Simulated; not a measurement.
# Ta4O: an energy map of one atom

This session takes Ta4O and sets out to map the energy of atom 5 (O) over a plane.

Computed with an electronic-structure code (DFT PBEsol, scalar-relativistic, plane waves, PAW, unless a step's input says otherwise).

2 further runs of the same task are left out: 2 set aside as unsound or not needed. Runs told in other sessions of the task aren't counted.

### 1 The starting structure

It takes space group P4/mmm (No. 123, tetragonal). Conventional cell: a = 3.211 Å, b = 3.211 Å, c = 7.342 Å, α = 90.00°, β = 90.00°, γ = 90.00°. Ta (site symmetry 4/mmm) has 4 O at 2.27 Å in its first shell of neighbours. Ta (site symmetry 4mm) is surrounded by 1 O at 2.08 Å. Around Ta (site symmetry 4/mmm) lie 8 Ta at 2.77 Å. O (site symmetry 4/mmm) has 6 Ta at 2.08 to 2.27 Å in its first shell of neighbours.

Structure file:

```
Ta O
1.0
     3.21094    0.00000    0.00000
     0.00000    3.21094    0.00000
     0.00000    0.00000    7.34198
Ta O
4 1
Cartesian
  0.0000 0.0000 3.6710
  1.6055 1.6055 5.7472
  1.6055 1.6055 1.5948
  0.0000 0.0000 0.0000
  1.6055 1.6055 3.6710
```

It goes back to an entry of the Materials Project, which need not be the stable form.

This cell was relaxed beforehand with the same method: volume 15.14 Å³/atom, gap on the mesh none (metal).

### 2 Zero of energy

The reference gives a free energy of -39787.4584 eV, pressure 0.09 GPa, largest force 0.008 eV/Å and gap on the mesh none (metal). It was computed beforehand with the settings of the runs below.

### 3 Setting up an energy map of one atom

Atom 5 (O) is moved by p along (1.000, 0.000, 0.000) and q along (0.000, 1.000, 0.000) (Å), all else fixed; its images in the other cells move with it. Points alike by symmetry are run once.

### 4 Point p = -0.450, q = -0.450

input.yaml reads:

```yaml
crystal:
  lattice:
    - [3.2109380217, 0.0, 0.0]
    - [0.0, 3.2109380217, 0.0]
    - [0.0, 0.0, 7.3419834195]
  atoms:
    - { symbol: Ta, position: [0.0, 0.0, 0.5] }
    - { symbol: Ta, position: [0.5, 0.5, 0.7827831983] }
    - { symbol: Ta, position: [0.5, 0.5, 0.2172168017] }
    - { symbol: Ta, position: [0.0, 0.0, 0.0] }
    - { symbol: O, position: [0.3598540374, 0.3598540374, 0.5] }
basis:
  ecutwfc: 420
kpoints:
  mp_grid: { grid: [14, 14, 8] }
hamiltonian:
  xc: pbesol
scf:
  occupations: { method: gaussian, width: 0.15 }
output:
  forces: true
  stress: true
  eigenvalues: true
```

Command:

```bash
> dft run input.yaml --threads 2 --pin off --max-ram 5120MiB --backend cpu --events-out ev --progress --plain --runs-dir out
```

The log of the run:

```text
Warning: RAYON_NUM_THREADS=2 ignored (pool sized by the plan → 2); use --threads N
Engine: dft, x86_64-unknown-linux-gnu
Pseudopotentials: kind: paw
Pseudopotential: Ta, paw, valence charge 13, recommended cutoff 420 eV (normal), Ta.paw
Pseudopotential: O, paw, valence charge 6, recommended cutoff 420 eV (normal), O.paw
Functional definition: PBEsol
  exchange = pbesol_x
  correlation = pbesol_c
Crystal: 5 atoms, lattice volume = 75.697 Å³
Basis set: ecut = 420 eV, 1481 PW (Γ), exchange–correlation on 48×48×100 points (8 copies of the dense FFT grid, shifted against one another)
Bands: 35, of which v1, the nominal top of the filled ones, is band 29 counted from 1 (28 counted from 0)
Symmetry: 4 space group operations
Space group: Amm2 (ITA 38), of the structure as read, at distance tolerance 4.2e-5 Å
k-points: 285 of 1568 (time reversal used)
Non-local potential: Ta, projectors of the file, l = 0: 3, l = 1: 2, l = 2: 2, l = 3: 1
Non-local potential: O, projectors of the file, l = 0: 2, l = 1: 2, l = 2: 1
PAW form: soft (Blöchl's): semilocal exchange-correlation on the pseudo side does not see the compensation charge
PAW frozen core: Ta, regenerated for the run's functional, and the local potential with it (the file was generated under x = pbe(κ = 0.804, μ = 0.2195149727645171), c = pbe(β = 0.06672455060314922))
PAW frozen core: O, regenerated for the run's functional, and the local potential with it (the file was generated under x = pbe(κ = 0.804, μ = 0.2195149727645171), c = pbe(β = 0.06672455060314922))
PAW one-centre angular grid: Ta, 590 points (default); XC on 64 Gauss nodes
PAW one-centre angular grid: O, 110 points (default); XC on 64 Gauss nodes
Initial density: superposition of atomic densities (neutral atoms: chi_scale 0, normalization atom), corrected by the library's trained network
Initial wavefunctions: pseudopotential atomic-orbital guess
Functional: x = pbesol(κ = 0.804, μ = 0.12345679012345678), c = pbesol(β = 0.046)
SCF iter   1: F=—  HF=-39785.001384 eV  |F-HF|=—  |Δ(HF+E_count)|=         —  Δρ=1.86e-2  dr2=5.49e-1  ethr=1.77e-3  ⟨swp⟩=4.3  Hψ=39484  notcnv=0
preconditioner: auto → Kerker (q_TF=auto, 2.610 Å⁻¹)  [metal: Δε(μ)=0.002 eV  Ē_g=7.083 eV  σ=0.150 eV  W_gap=0.01  n_scr=26 (ndim 8)  ℏωp=21.8 eV  f_vac=0.000  D(μ)=3.08/eV (n_scr^D=26)]
SCF iter   2: F=—  HF=-39784.932499 eV  |F-HF|=—  |Δ(HF+E_count)|=   6.89e-2  Δρ=5.73e-3  dr2=4.29e-2  ethr=9.47e-4  ⟨swp⟩=2.0  Hψ=16276  notcnv=0  defer=76
SCF iter   3: F=—  HF=-39784.926533 eV  |F-HF|=—  |Δ(HF+E_count)|=   5.97e-3  Δρ=2.92e-3  dr2=1.08e-2  ethr=7.40e-5  ⟨swp⟩=1.1  Hψ=9815  notcnv=0  defer=76
SCF iter   4: F=—  HF=-39784.924184 eV  |F-HF|=—  |Δ(HF+E_count)|=   2.35e-3  Δρ=8.25e-4  dr2=6.56e-4  ethr=1.86e-5  ⟨swp⟩=2.0  Hψ=13128  notcnv=0  defer=76
SCF iter   5: F=—  HF=-39784.924052 eV  |F-HF|=—  |Δ(HF+E_count)|=   1.32e-4  Δρ=2.35e-4  dr2=3.19e-5  ethr=1.13e-6  ⟨swp⟩=2.0  Hψ=13249  notcnv=0  defer=76
SCF iter   6: F=—  HF=-39784.924033 eV  |F-HF|=—  |Δ(HF+E_count)|=   1.93e-5  Δρ=3.76e-5  dr2=1.05e-6  ethr=5.51e-8  ⟨swp⟩=2.0  Hψ=13161  notcnv=0  defer=87
SCF iter   7: F=—  HF=-39784.924033 eV  |F-HF|=—  |Δ(HF+E_count)|=   1.49e-7  Δρ=9.11e-6  dr2=1.30e-7  ethr=1.72e-10  ⟨swp⟩=9.6  Hψ=45908  notcnv=0
SCF iter   8: F=-39784.924033 eV  HF=-39784.924033 eV  |F-HF|=3.38e-9  |Δ(HF+E_count)|=   1.55e-8  Δρ=2.45e-6  dr2=5.17e-9  ethr=1.72e-10  ⟨swp⟩=4.0  Hψ=30618  notcnv=0
SCF 1 converged in 8 iterations: F = -39784.924033 eV  dr2 = 5.17e-9
SCF converged after 8 iterations
Free energy (F): -39784.924033 eV
Harris-Foulkes:  -39784.924033 eV  (|F-HF|=3.38e-9)
Internal energy: -39784.887945 eV  (E = F + TS)
E sigma→0 (E₀):  -39784.905989 eV
Entropy (-TS):   -0.036087 eV (-7.217 meV/atom)
Fermi energy:    19.245159 eV
--- Per-component energies (eV) ---
  E_band       = -381.151186
  E_kinetic    = 1654.242781
  E_local      = -2525.685723  (includes V_loc(G=0)·N_el)
  E_nonlocal   = 123.203069
  E_hartree    = 890.137718
  E_xc         = -943.790073
  E_vxc        = -912.650464  (∫ρ·V_xc dr)
  E_paw        = -33245.998097  (= ΣΔE_a)
  E_vpaw       = -500.538939  (= ΣTr[D̂ρ^β])
  E_aug_tail   = 0.003105  (compensation charges beyond the density's cutoff)
  E_ewald      = -5737.890600
  E_core_change = 0.889874  (= ΣΔE_core)
  E_smearing   = -0.036087  (= −TS)
  E_closure    = 0.000000  (closes the sum)
  Σ components = -39784.924033   (vs F -39784.924033, Δ=0.00e0)
--- Forces (eV/Å), atoms counted from 1 ---
  atom   1  Ta   -10.09979853   -10.09979853     0.00000000
  atom   2  Ta    -0.38982476    -0.38982476    -0.03152383
  atom   3  Ta    -0.38982476    -0.38982476     0.03152383
  atom   4  Ta     0.23727944     0.23727944     0.00000000
  atom   5  O     10.64217728    10.64217728     0.00000000
  max |Σ_I F_I| component: 8.66e-6 eV/Å
--- Stress (GPa, compression-positive) ---
       30.826395      27.740440       0.000000
       27.740440      30.826395       0.000000
        0.000000       0.000000      -2.018405
  P = ⅓ Tr σ = 19.8781 GPa (198.781 kbar)
--- Band table (eV; the first three rows and the last of 285) ---
  k-point 0: bands = ["-49.1742", "-48.1781", "-48.1544", "-47.5863", "-16.9122", "-15.6968", "-15.5490", "-14.9852", "-14.9164", "-14.7685", "-14.7298", "-14.5774", "-14.5424", "-14.0899", "-13.8482", "-13.8435", "-2.7294", "9.8834", "10.3658", "11.1219", "11.9652", "14.9838", "15.1023", "15.5536", "17.6763", "18.3439", "18.8967", "19.0427", "19.3678", "20.3407", "20.3672", "20.4533", "20.5985", "21.0347", "21.2275"]
  k-point 1: bands = ["-49.1742", "-48.1782", "-48.1542", "-47.5863", "-16.9122", "-15.6966", "-15.5507", "-14.9928", "-14.9051", "-14.7702", "-14.7289", "-14.5756", "-14.5410", "-14.0945", "-13.8485", "-13.8438", "-2.7276", "9.8838", "10.3000", "11.1670", "12.0402", "14.6877", "15.2936", "15.5451", "17.6557", "18.3888", "18.9586", "19.0457", "19.3485", "20.2513", "20.4171", "20.4249", "20.7585", "21.0994", "21.2981"]
  k-point 2: bands = ["-49.1742", "-48.1785", "-48.1540", "-47.5864", "-16.9120", "-15.6963", "-15.5547", "-15.0054", "-14.8841", "-14.7744", "-14.7258", "-14.5712", "-14.5375", "-14.1059", "-13.8491", "-13.8445", "-2.7230", "9.8848", "10.1708", "11.2396", "12.2562", "14.2622", "15.4436", "15.5247", "17.6134", "18.4873", "19.0201", "19.1315", "19.3229", "20.1593", "20.4117", "20.4571", "21.0789", "21.3147", "21.3680"]
  k-point 284: bands = ["-49.1447", "-48.1377", "-48.1315", "-47.5817", "-17.2830", "-16.0270", "-15.3895", "-15.1715", "-15.1695", "-14.8593", "-14.8442", "-14.7987", "-14.6913", "-14.2758", "-13.9577", "-13.9503", "-2.2734", "10.0973", "11.1326", "11.8240", "15.4803", "15.6610", "15.9428", "16.0445", "16.9686", "17.4489", "18.1760", "18.3674", "19.5058", "19.6173", "20.8962", "22.0204", "22.9503", "23.2783", "23.8485"]
```

It took 29 s on 2 threads of Intel Xeon Platinum 8375C at 2.90GHz (Ice Lake), shared host; peak memory 0.79 GiB.

### 5 Point p = -0.450, q = 0.000

Changes to input.yaml since step 4:

```diff
@@ -10,3 +10,3 @@
     - { symbol: Ta, position: [0.0, 0.0, 0.0] }
-    - { symbol: O, position: [0.3598540374, 0.3598540374, 0.5] }
+    - { symbol: O, position: [0.3598540374, 0.5, 0.5] }
 basis:
```

Command:

```bash
> dft run input.yaml --threads 2 --pin off --max-ram 5120MiB --backend cpu --events-out ev --progress --plain --runs-dir out
```

The log of the run:

```text
Warning: RAYON_NUM_THREADS=2 ignored (pool sized by the plan → 2); use --threads N
Engine: dft, x86_64-unknown-linux-gnu
Pseudopotentials: kind: paw
Pseudopotential: Ta, paw, valence charge 13, recommended cutoff 420 eV (normal), Ta.paw
Pseudopotential: O, paw, valence charge 6, recommended cutoff 420 eV (normal), O.paw
Functional definition: PBEsol
  exchange = pbesol_x
  correlation = pbesol_c
Crystal: 5 atoms, lattice volume = 75.697 Å³
Basis set: ecut = 420 eV, 1481 PW (Γ), exchange–correlation on 48×48×100 points (8 copies of the dense FFT grid, shifted against one another)
Bands: 35, of which v1, the nominal top of the filled ones, is band 29 counted from 1 (28 counted from 0)
Symmetry: 4 space group operations
Space group: Pmm2 (ITA 25), of the structure as read, at distance tolerance 4.2e-5 Å
k-points: 320 of 1568 (time reversal used)
Non-local potential: Ta, projectors of the file, l = 0: 3, l = 1: 2, l = 2: 2, l = 3: 1
Non-local potential: O, projectors of the file, l = 0: 2, l = 1: 2, l = 2: 1
PAW form: soft (Blöchl's): semilocal exchange-correlation on the pseudo side does not see the compensation charge
PAW frozen core: Ta, regenerated for the run's functional, and the local potential with it (the file was generated under x = pbe(κ = 0.804, μ = 0.2195149727645171), c = pbe(β = 0.06672455060314922))
PAW frozen core: O, regenerated for the run's functional, and the local potential with it (the file was generated under x = pbe(κ = 0.804, μ = 0.2195149727645171), c = pbe(β = 0.06672455060314922))
PAW one-centre angular grid: Ta, 590 points (default); XC on 64 Gauss nodes
PAW one-centre angular grid: O, 110 points (default); XC on 64 Gauss nodes
Initial density: superposition of atomic densities (neutral atoms: chi_scale 0, normalization atom), corrected by the library's trained network
Initial wavefunctions: pseudopotential atomic-orbital guess
Functional: x = pbesol(κ = 0.804, μ = 0.12345679012345678), c = pbesol(β = 0.046)
SCF iter   1: F=—  HF=-39787.016637 eV  |F-HF|=—  |Δ(HF+E_count)|=         —  Δρ=1.65e-2  dr2=4.12e-1  ethr=1.77e-3  ⟨swp⟩=4.4  Hψ=44213  notcnv=0
preconditioner: auto → Kerker (q_TF=auto, 2.610 Å⁻¹)  [metal: Δε(μ)=0.009 eV  Ē_g=6.978 eV  σ=0.150 eV  W_gap=0.03  n_scr=26 (ndim 8)  ℏωp=21.8 eV  f_vac=0.000  D(μ)=2.64/eV (n_scr^D=16)]
SCF iter   2: F=—  HF=-39786.968204 eV  |F-HF|=—  |Δ(HF+E_count)|=   4.84e-2  Δρ=4.88e-3  dr2=3.98e-2  ethr=7.10e-4  ⟨swp⟩=2.0  Hψ=18176  notcnv=0  defer=62
SCF iter   3: F=—  HF=-39786.962880 eV  |F-HF|=—  |Δ(HF+E_count)|=   5.32e-3  Δρ=2.61e-3  dr2=1.25e-2  ethr=6.87e-5  ⟨swp⟩=1.1  Hψ=10994  notcnv=0  defer=62
SCF iter   4: F=—  HF=-39786.960178 eV  |F-HF|=—  |Δ(HF+E_count)|=   2.70e-3  Δρ=5.76e-4  dr2=4.39e-4  ethr=2.15e-5  ⟨swp⟩=2.0  Hψ=13725  notcnv=0  defer=62
SCF iter   5: F=—  HF=-39786.960097 eV  |F-HF|=—  |Δ(HF+E_count)|=   8.06e-5  Δρ=2.08e-4  dr2=2.00e-5  ethr=7.58e-7  ⟨swp⟩=2.0  Hψ=14842  notcnv=0  defer=62
SCF iter   6: F=—  HF=-39786.960075 eV  |F-HF|=—  |Δ(HF+E_count)|=   2.19e-5  Δρ=3.29e-5  dr2=1.01e-6  ethr=3.45e-8  ⟨swp⟩=2.2  Hψ=16152  notcnv=0  defer=65
SCF iter   7: F=-39786.960075 eV  HF=-39786.960075 eV  |F-HF|=4.92e-8  |Δ(HF+E_count)|=   1.35e-7  Δρ=8.24e-6  dr2=6.99e-8  ethr=1.72e-10  ⟨swp⟩=9.6  Hψ=50240  notcnv=0
SCF 1 converged in 7 iterations: F = -39786.960075 eV  dr2 = 6.99e-8
SCF converged after 7 iterations
Free energy (F): -39786.960075 eV
Harris-Foulkes:  -39786.960075 eV  (|F-HF|=4.92e-8)
Internal energy: -39786.928761 eV  (E = F + TS)
E sigma→0 (E₀):  -39786.944418 eV
Entropy (-TS):   -0.031314 eV (-6.263 meV/atom)
Fermi energy:    19.218202 eV
--- Per-component energies (eV) ---
  E_band       = -376.881052
  E_kinetic    = 1648.645494
  E_local      = -2471.292403  (includes V_loc(G=0)·N_el)
  E_nonlocal   = 120.267529
  E_hartree    = 867.800242
  E_xc         = -942.909549
  E_vxc        = -911.581076  (∫ρ·V_xc dr)
  E_paw        = -33244.243642  (= ΣΔE_a)
  E_vpaw       = -498.523674  (= ΣTr[D̂ρ^β])
  E_aug_tail   = 0.003056  (compensation charges beyond the density's cutoff)
  E_ewald      = -5766.089362
  E_core_change = 0.889874  (= ΣΔE_core)
  E_smearing   = -0.031314  (= −TS)
  E_closure    = 0.000000  (closes the sum)
  Σ components = -39786.960075   (vs F -39786.960075, Δ=0.00e0)
--- Forces (eV/Å), atoms counted from 1 ---
  atom   1  Ta    -2.33661797     0.00000000     0.00000000
  atom   2  Ta    -0.42176991    -0.00000000    -0.10290000
  atom   3  Ta    -0.42176991    -0.00000000     0.10290000
  atom   4  Ta     0.41703093     0.00000000     0.00000000
  atom   5  O      2.76313495     0.00000000     0.00000000
  max |Σ_I F_I| component: 8.10e-6 eV/Å
--- Stress (GPa, compression-positive) ---
        7.316036       0.000000       0.000000
        0.000000      12.803413       0.000000
        0.000000       0.000000      -2.024327
  P = ⅓ Tr σ = 6.0317 GPa (60.317 kbar)
--- Band table (eV; the first three rows and the last of 320) ---
  k-point 0: bands = ["-49.1647", "-48.2136", "-48.1916", "-47.5643", "-15.8800", "-15.8282", "-15.5590", "-15.0400", "-14.9493", "-14.7779", "-14.7685", "-14.6043", "-14.5840", "-14.1001", "-13.8356", "-13.8275", "-2.8384", "10.9686", "11.1966", "11.7413", "11.8362", "15.0138", "15.0552", "15.5084", "17.6791", "18.0289", "18.7657", "18.9036", "19.1972", "20.1822", "20.4099", "20.4596", "20.6147", "20.6732", "21.6107"]
  k-point 1: bands = ["-49.1647", "-48.2137", "-48.1915", "-47.5643", "-15.8799", "-15.8280", "-15.5607", "-15.0450", "-14.9398", "-14.7787", "-14.7702", "-14.6022", "-14.5822", "-14.1046", "-13.8358", "-13.8277", "-2.8360", "10.8365", "11.2281", "11.7416", "11.9866", "14.7383", "15.2377", "15.5105", "17.4863", "18.2714", "18.8133", "18.8975", "19.1952", "20.0688", "20.4090", "20.4125", "20.7821", "20.8502", "21.5868"]
  k-point 2: bands = ["-49.1647", "-48.2140", "-48.1912", "-47.5643", "-15.8796", "-15.8275", "-15.5649", "-15.0540", "-14.9203", "-14.7797", "-14.7742", "-14.5975", "-14.5779", "-14.1158", "-13.8364", "-13.8283", "-2.8302", "10.6297", "11.2514", "11.7422", "12.3243", "14.3311", "15.4085", "15.5081", "17.2467", "18.6403", "18.8821", "18.9126", "19.1916", "19.9081", "20.3922", "20.4319", "21.1179", "21.1627", "21.4529"]
  k-point 319: bands = ["-49.1370", "-48.1750", "-48.1688", "-47.5579", "-16.3177", "-16.0592", "-15.4028", "-15.1962", "-15.1693", "-14.9212", "-14.8759", "-14.8051", "-14.7787", "-14.2650", "-13.9459", "-13.9424", "-2.3940", "10.8704", "11.5126", "11.6908", "15.4698", "15.7199", "15.9775", "16.0959", "17.4075", "17.4460", "17.5255", "19.5096", "19.5216", "19.8688", "20.2526", "22.4824", "22.9154", "23.0693", "23.9213"]
```

It took 27 s on 2 threads of Intel Xeon Platinum 8375C at 2.90GHz (Ice Lake), shared host; peak memory 0.85 GiB.

(Part 1 of 2 ends here.)
